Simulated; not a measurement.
**CHBGa (quartet): from a generated start to a stationary point**

Aim: relax a generated start of CHBGa (quartet) and see which bonds hold.

Computed with an electronic-structure code, Gaussian basis. Level: UKS PBE0/def2-TZVP.

### 1 Starting geometry

4 atoms, charge 0, spin multiplicity 4.

Atoms are counted from 1 here; the program's logs count them from 0.

Bond lengths: C1–B2 1.552 Å, C1–Ga3 2.078 Å, B2–Ga3 2.346 Å, B2–H4 1.171 Å. Angles: B2–C1–Ga3 79.1°, C1–B2–Ga3 60.4°, C1–B2–H4 129.4°, Ga3–B2–H4 170.2°, C1–Ga3–B2 40.5°.

As a file:

```xyz
4

C    -1.59051    0.00099   -0.00409
B    -1.10458    1.47443    0.01953
Ga    0.47028   -0.26441   -0.00280
H    -1.73085    2.46374    0.03293
```

The start was built by rule and, where that kept it together, relaxed with GFN2-xTB. Sticks and bond lists go by distance. No spin-orbit coupling is included. 

### 2 The run

The input, in.yaml:

```yaml
crystal:
  periodic: [false, false, false]
  atoms:
    - {symbol: C, position_ang: [-1.590505, 0.000988, -0.004091]}
    - {symbol: B, position_ang: [-1.104580, 1.474427, 0.019530]}
    - {symbol: Ga, position_ang: [0.470279, -0.264406, -0.002800]}
    - {symbol: H, position_ang: [-1.730847, 2.463743, 0.032930]}
basis:
  gaussian: {orbitals: def2-TZVP}
magnetization: {spin_polarized: true, initial_magnetization: 3}
hamiltonian: {xc: pbe0}
relax: {f_tol: 0.004, max_steps: 80}
```

Launch:

```console
> dft run in.yaml --threads 1 --pin off --events-out ev --progress --plain --max-ram 2176MiB
```

Output:

```text
Functional definition: PBE0
  name "PBE0"
  cite "Adamo & Barone, J. Chem. Phys. 110, 6158 (1999) doi:10.1063/1.478522"
  cite "Perdew, Burke & Ernzerhof, Phys. Rev. Lett. 77, 3865 (1996) doi:10.1103/PhysRevLett.77.3865"
  parent pbe
  parameter a = 0.25
  parameter kappa = 0.804
  parameter beta = 0.06672455060314922
  exchange = (1 - a)*pbe_x(kappa = kappa, mu = beta*pi^2/3) + a*exact_x
  correlation = pbe_c(beta = beta)
806 factors; their error is unknown
mean field evaluation 1: about -54085.9421 eV, gradient 3.3e1 eV
mean field evaluation 2: about -54044.9995 eV, gradient 7.4e1 eV
mean field evaluation 4: about -54092.2644 eV, gradient 7.3e0 eV
mean field evaluation 8: about -54092.5768 eV, gradient 1.8e-1 eV
mean field evaluation 16: about -54092.7655 eV, gradient 6.2e-4 eV
mean field -54092.76547916 eV, -1987.8724659656 hartree, gradient 1.3e-5 eV, S^2 3.762622; 1 other end points of the search recorded, 0 dependent functions left out
the calculation of the forces begins
reference -54092.76550728 eV, -1987.8724669992 hartree; 23, 20 occupied and 93, 96 virtual orbitals, 806 factors
relax step   1: F+E_penalty+E_count = -54092.76547916 eV  Δ(F+E_penalty+E_count) = +0.000e0 eV  max|allowed force component| = 1.173e0 eV/Å  Δτ_max = 0.0000 Å  (74 SCF iters, accepted)
these checks for a lower state are left out or cut short: starts, cluster_reference, orbital_swaps, neighbouring_geometries, increment
806 factors; their error is unknown
mean field evaluation 32: about -54092.8516 eV, gradient 1.7e-1 eV
mean field -54092.85202649 eV, -1987.8756465213 hartree, gradient 1.3e-5 eV, S^2 3.761366; 0 other end points of the search recorded, 0 dependent functions left out
the calculation of the forces begins
reference -54092.85205438 eV, -1987.8756475466 hartree; 23, 20 occupied and 93, 96 virtual orbitals, 806 factors
relax step   2: F+E_penalty+E_count = -54092.85202649 eV  Δ(F+E_penalty+E_count) = -8.655e-2 eV  max|allowed force component| = 4.371e-1 eV/Å  Δτ_max = 0.0816 Å  (61 SCF iters, accepted)
these checks for a lower state are left out or cut short: starts, cluster_reference, orbital_swaps, neighbouring_geometries, increment
806 factors; their error is unknown
mean field -54092.87750340 eV, -1987.8765827807 hartree, gradient 2.5e-6 eV, S^2 3.760343; 0 other end points of the search recorded, 0 dependent functions left out
the calculation of the forces begins
reference -54092.87753152 eV, -1987.8765838139 hartree; 23, 20 occupied and 93, 96 virtual orbitals, 806 factors
relax step   3: F+E_penalty+E_count = -54092.87750340 eV  Δ(F+E_penalty+E_count) = -2.548e-2 eV  max|allowed force component| = 2.668e-1 eV/Å  Δτ_max = 0.0687 Å  (57 SCF iters, accepted)
these checks for a lower state are left out or cut short: starts, cluster_reference, orbital_swaps, neighbouring_geometries, increment
806 factors; their error is unknown
mean field evaluation 64: about -54092.8803 eV, gradient 2.0e-5 eV
mean field -54092.88034666 eV, -1987.8766872686 hartree, gradient 2.0e-5 eV, S^2 3.760355; 0 other end points of the search recorded, 0 dependent functions left out
the calculation of the forces begins
reference -54092.88037484 eV, -1987.8766883042 hartree; 23, 20 occupied and 93, 96 virtual orbitals, 806 factors
relax step   4: F+E_penalty+E_count = -54092.88034666 eV  Δ(F+E_penalty+E_count) = -2.843e-3 eV  max|allowed force component| = 8.209e-2 eV/Å  Δτ_max = 0.0103 Å  (56 SCF iters, accepted)
these checks for a lower state are left out or cut short: starts, cluster_reference, orbital_swaps, neighbouring_geometries, increment
806 factors; their error is unknown
mean field -54092.88067044 eV, -1987.8766991671 hartree, gradient 2.0e-5 eV, S^2 3.760333; 0 other end points of the search recorded, 0 dependent functions left out
the calculation of the forces begins
reference -54092.88069869 eV, -1987.8767002054 hartree; 23, 20 occupied and 93, 96 virtual orbitals, 806 factors
relax step   5: F+E_penalty+E_count = -54092.88067044 eV  Δ(F+E_penalty+E_count) = -3.238e-4 eV  max|allowed force component| = 3.127e-2 eV/Å  Δτ_max = 0.0069 Å  (59 SCF iters, accepted)
these checks for a lower state are left out or cut short: starts, cluster_reference, orbital_swaps, neighbouring_geometries, increment
806 factors; their error is unknown
mean field -54092.88071976 eV, -1987.8767009799 hartree, gradient 2.0e-5 eV, S^2 3.760324; 0 other end points of the search recorded, 0 dependent functions left out
the calculation of the forces begins
reference -54092.88074800 eV, -1987.8767020176 hartree; 23, 20 occupied and 93, 96 virtual orbitals, 806 factors
relax step   6: F+E_penalty+E_count = -54092.88071976 eV  Δ(F+E_penalty+E_count) = -4.933e-5 eV  max|allowed force component| = 2.928e-3 eV/Å  Δτ_max = 0.0021 Å  (58 SCF iters, accepted)
806 factors; their error is unknown
mean field evaluation 96: about -54092.4290 eV, gradient 5.2e0 eV
mean field -54092.88071976 eV, -1987.8767009799 hartree, gradient 2.0e-5 eV, S^2 3.760324; 3 other end points of the search recorded, 0 dependent functions left out
the calculation of the forces begins
reference -54092.88074800 eV, -1987.8767020176 hartree; 23, 20 occupied and 93, 96 virtual orbitals, 806 factors
Total energy: -54092.88074800 eV, -1987.8767020176 hartree
Atom 0 at    -1.615635    -0.079880    -0.005382 Å, force    -0.000021    -0.002099    -0.000034 eV/Å
Atom 1 at    -1.163933     1.384915     0.018014 Å, force    -0.000231     0.002928     0.000052 eV/Å
Atom 2 at     0.423554    -0.122527    -0.000766 Å, force    -0.000040    -0.000443    -0.000009 eV/Å
Atom 3 at    -1.599640     2.492244     0.033704 Å, force     0.000292    -0.000387    -0.000010 eV/Å
Dipole moment:     0.408825     0.126765     0.002978 e Å
```

It took 74 s on 1 thread of Arm Neoverse V2, shared host; peak memory 0.36 GiB.

The steps of the relaxation:

```
step  energy from step 1 (eV)  largest force component (eV/Å)
   1                   0.0000                          1.1729
   2                  -0.0865                          0.4371
   3                  -0.1120                          0.2668
   4                  -0.1149                          0.0821
   5                  -0.1152                          0.0313
   6                  -0.1152                          0.0029
```

Bonds that changed most:

```
  bond  before (Å)  after (Å)  change (Å)
B2–Ga3       2.346      2.189      -0.157
C1–Ga3       2.078      2.040      -0.038
 B2–H4       1.171      1.190      +0.019
 C1–B2       1.552      1.533      -0.019
```

Mulliken charges at the end point, from the report:

```
atom  value (e)
  C1      -0.21
  B2      -0.03
 Ga3       0.17
  H4       0.07
```

At the end: Bond lengths: C1–B2 1.533 Å, C1–Ga3 2.040 Å, B2–Ga3 2.189 Å, B2–H4 1.190 Å. Angles: B2–C1–Ga3 74.1°, C1–B2–Ga3 63.6°, C1–B2–H4 141.4°, Ga3–B2–H4 155.0°, C1–Ga3–B2 42.3°.

### 3 Outcome

```
                  quantity           value
                     steps               6
             energy gained        0.115 eV
shift from the start (rms)         0.122 Å
              total energy  -54092.8807 eV
             dipole moment          2.06 D
                      ⟨S²⟩           3.760
```

In words: The bonds of the start are those of the end. B2–Ga3 went from 2.346 to 2.189 Å. No vibrations were run, so this is a stationary point, not a proven minimum, and this spin need not be the ground state's.
